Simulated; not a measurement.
**MgNi3B (Pm-3m): relaxations under a series of pressures in Python**

How does MgNi3B (Pm-3m) give way under pressure? Aim: relaxations under a series of pressures, for MgNi3B (Pm-3m), run from a script.

All numbers are computed with an electronic-structure code through its Python package. Level of theory: DFT r2SCAN, plane waves, PAW.

## 1. The structure

Symmetry: Pm-3m, No. 221, cubic system. Conventional cell: a = 3.862 Å, b = 3.862 Å, c = 3.862 Å, α = 90.00°, β = 90.00°, γ = 90.00°. Mg (site symmetry m-3m) has 12 Ni at 2.73 Å in its first shell of neighbours. Ni (site symmetry 4/mmm) is surrounded by 2 B at 1.93 Å. B (site symmetry m-3m) has 6 Ni at 1.93 Å in its first shell of neighbours.

Input file mgni3b.xyz:

```xyz
5
Lattice="3.862388 0.0 0.0 0.0 3.862388 0.0 0.0 0.0 3.862388" Properties=species:S:1:pos:R:3:initial_magmoms:R:1 pbc="T T T"
Mg    1.93119400    1.93119400    1.93119400  0.00
Ni    1.93119400    0.00000000    0.00000000  2.00
Ni    0.00000000    1.93119400    0.00000000  2.00
Ni    0.00000000    0.00000000    1.93119400  2.00
B     0.00000000    0.00000000    0.00000000  0.00
```

## 2. Script

Input file compress.py:

```python
# -*- coding: utf-8 -*-
'''Cell of MgNi3B under pressure.'''

import warnings

import dft as az
import numpy as np

def edges_and_angles(cell):
    cell = np.asarray(cell)
    a, b, c = np.linalg.norm(cell, axis=1)
    cosines = cell[1] @ cell[2] / (b * c), cell[0] @ cell[2] / (a * c), cell[0] @ cell[1] / (a * b)
    return (a, b, c, *np.degrees(np.arccos(cosines)))

warnings.simplefilter('ignore', az.DeckWarning)

system = az.Crystal.from_extxyz('mgni3b.xyz')

calc = (
    system.calculation()
    .basis(19 * az.Ha)
    .pseudopotentials('paw')
    .kpoints(7, 7, 7)
    .occupations('fermi_dirac', width=0.05)
    .spin('collinear')
    .functional(az.Functional.R2SCAN)
)

# H = F + PV, with 1 GPa A^3 = 1/160.21766 eV
rows = []
for pressure in [0, 10, 20, 30, 40]:
    res = calc.relax(cell=True, pressure=pressure, max_steps=100).run()
    cell = res.lattice.cell_ang
    n_atoms = len(res.lattice.sites)
    volume = abs(np.linalg.det(cell)) / n_atoms
    enthalpy = res.report['free_energy_ev'] / n_atoms + pressure * volume / 160.21766
    rows.append((pressure, volume, enthalpy, *edges_and_angles(cell)))
    print(f'{pressure} GPa done: {volume:.4f} A^3/atom')

print(' P (GPa)  V (A^3/atom)  H (eV/atom)     a       b       c')
for row in rows:
    print('{:8.1f} {:12.4f} {:14.5f} {:7.4f} {:7.4f} {:7.4f}'.format(*row[:6]))
p, v = np.array([row[0] for row in rows], float), np.array([row[1] for row in rows])
print('mean bulk modulus between rows (GPa):', np.round(-np.diff(p) / np.diff(np.log(v)), 1))
```

## 3. The calls as engine input

The engine receives this input (first run):

```yaml
crystal:
  lattice:
    - [3.862388, 0.0, 0.0]
    - [0.0, 3.862388, 0.0]
    - [0.0, 0.0, 3.862388]
  atoms:
    - { symbol: Mg, position: [0.5, 0.5, 0.5], spin: 0.0 }
    - { symbol: Ni, position: [0.5, 0.0, 0.0], spin: 2.0 }
    - { symbol: Ni, position: [0.0, 0.5, 0.0], spin: 2.0 }
    - { symbol: Ni, position: [0.0, 0.0, 0.5], spin: 2.0 }
    - { symbol: B, position: [0.0, 0.0, 0.0], spin: 0.0 }
basis:
  ecutwfc: 517.016338673772
kpoints:
  mp_grid:
    grid: [7, 7, 7]
hamiltonian:
  xc: r2scan
  pseudopotentials:
    kind: paw
magnetization:
  spin_polarized: true
scf:
  occupations:
    method: fermi_dirac
    width: 0.05
relax:
  max_steps: 100
  cell:
    p_target: 0.0
```

## 4. The run

Command:

```bash
> python compress.py
```

The log of the run:

```text
RunWarning: the starting moments were not kept: the SCF closed with an absolute magnetisation of 5.6e-1 μB, where they sum to 6 μB in size (3 sites). That is at most 0.1 of that sum. The system's moment may be that small; this SCF shows only that its start led to no larger one. To try another start: change the starting moments (crystal.atoms[].spin, magnetization.per_species, magnetization.initial_magnetization, or on a non-collinear deck that types none of these the spinor_matrix: blocks that start its atoms; where the total moment is fixed, keep their sum and leave initial_magnetization as it is; typed ones take the place of any that the run laid by itself, positive ones on a crystal's [...]
0 GPa done: 11.2074 A^3/atom
10 GPa done: 10.6100 A^3/atom
20 GPa done: 10.1509 A^3/atom
30 GPa done: 9.7759 A^3/atom
40 GPa done: 9.4596 A^3/atom
 P (GPa)  V (A^3/atom)  H (eV/atom)     a       b       c
     0.0      11.2074    -3924.00159  3.8267  3.8267  3.8267
    10.0      10.6100    -3923.32168  3.7575  3.7575  3.7575
    20.0      10.1509    -3922.67431  3.7025  3.7025  3.7025
    30.0       9.7759    -3922.05282  3.6563  3.6563  3.6563
    40.0       9.4596    -3921.45278  3.6164  3.6164  3.6164
mean bulk modulus between rows (GPa): [182.5 226.1 265.6 304.1]
```

(Warnings from the package without file and line, shortened, repeats left out.)

Wall time 16 min (1 thread of Arm Neoverse V1, shared host); peak memory 0.64 GiB.

## 5. The engine's runs

One row for each of the 5 runs:

```tsv
run	pressure asked (GPa)	energy from run 1 (meV/atom)	final volume (Å³/atom)	pressure (GPa)	moment (μB/cell)	SCF cycles in all	CPU time (s)
1	0	0.00	11.21	-0.02	0.46	87	140
2	10	17.69	10.61	10.00	0.00	135	220
3	20	60.14	10.15	20.00	0.00	142	220
4	30	118.29	9.78	30.00	0.00	128	210
5	40	187.11	9.46	40.00	0.00	121	190
```

Energies are free energies F = E - TS of the smeared occupations. 

## 6. How the relaxation of run 1 went

Relaxation path:

| step | E - E(step 1) (eV/cell) | largest force component (eV/Å) | pressure (GPa) | volume (Å³) |
| --- | --- | --- | --- | --- |
| 1 | 0.0000 | 0.0000 | -4.29 | 57.62 |
| 2 | -0.0171 | 0.0000 | -2.15 | 56.80 |
| 3 | -0.0229 | 0.0000 | 0.10 | 56.00 |
| 4 | -0.0229 | 0.0000 | 0.00 | 56.04 |
| 5 | -0.0218 | 0.0000 | -0.02 | 56.04 |

Step 1 is the start. Step 5 repeats the geometry before it on a plane-wave basis chosen anew for that cell, so its energy need not be comparable with the rows above.

«Before» is this run's own start.

|  | before | after | change |
| --- | --- | --- | --- |
| a (Å) | 3.862 | 3.827 | -0.9 % |
| b (Å) | 3.862 | 3.827 | -0.9 % |
| c (Å) | 3.862 | 3.827 | -0.9 % |
| volume (Å³/atom) | 11.52 | 11.21 | -2.7 % |
| shortest distance (Å) | 1.931 | 1.913 | -0.9 % |
| space group (0.01 Å) | Pm-3m | Pm-3m | same |

The run keeps the 48 symmetry operations of the start, so it could not have lowered the symmetry.

## 7. The relaxation of run 5, step by step

Step by step:

```
step  E - E(step 1) (eV/cell)  largest force component (eV/Å)  pressure (GPa)  volume (Å³)
   1                   0.0000                          0.0000           -4.29        57.62
   2                   0.4470                          0.0000           26.26        49.56
   3                   1.0857                          0.0000           44.83        46.63
   4                   0.9038                          0.0000           39.95        47.32
   5                   0.9087                          0.0000           39.86        47.32
   6                   0.9137                          0.0000           40.00        47.30
   7                   0.9137                          0.0000           40.00        47.30
```

Step 1 is the start. Steps 5, 7 each repeat the geometry before them on a plane-wave basis chosen anew, so the energy can jump there without any move.

«Before» is this run's own start.

|  | before | after | change |
| --- | --- | --- | --- |
| a (Å) | 3.862 | 3.616 | -6.4 % |
| b (Å) | 3.862 | 3.616 | -6.4 % |
| c (Å) | 3.862 | 3.616 | -6.4 % |
| volume (Å³/atom) | 11.52 | 9.46 | -17.9 % |
| shortest distance (Å) | 1.931 | 1.808 | -6.4 % |
| space group (0.01 Å) | Pm-3m | Pm-3m | same |

The run keeps the 48 symmetry operations of the start, so it could not have lowered the symmetry.

Under a set pressure the enthalpy E + pV is minimised, so E itself may rise.

## 8. What came out

| quantity | value |
| --- | --- |
| bulk modulus between neighbouring pressures | 182.5 to 304.1 GPa |
| runs compared | 5 |
| range of energy | 187.11 meV/atom |

In words: The crystal stiffens as it is compressed. The volume falls from 11.21 Å³ an atom at 0 GPa to 9.46 at 40 GPa, by 15.6 %. Between 0 and 10 GPa, -V dP/dV is about 183 GPa, a mean over that step. In run 1, the volume shrank by 2.7 % over 3 moves, and the space group stayed Pm-3m. In run 5, the volume shrank by 17.9 % over 4 moves under the 40 GPa asked, and the space group stayed Pm-3m. What to keep in mind:
- The SCF didn't keep the moments it started from (some shrank, vanished or turned); what is printed is the state reached.
- At a fixed pressure a relaxation lowers the enthalpy F + PV, while F alone can rise.
- The mesh is modest for a metal, so energies can be off by several to tens of meV an atom and pressures by half a GPa or more; differences at equal mesh fare better.
- r2SCAN tends to overestimate the moments of itinerant magnets.
- The structure comes from a database of computed cells and needn't be a stable or known phase.
- Symmetry holds the cell in this phase, so another phase that may be stable under pressure is not reached.
- The script silences the warnings on its input, which a real study should read. The starting moments were not kept in at least one run, so it stands on a weaker or other magnetic state than the one typed.
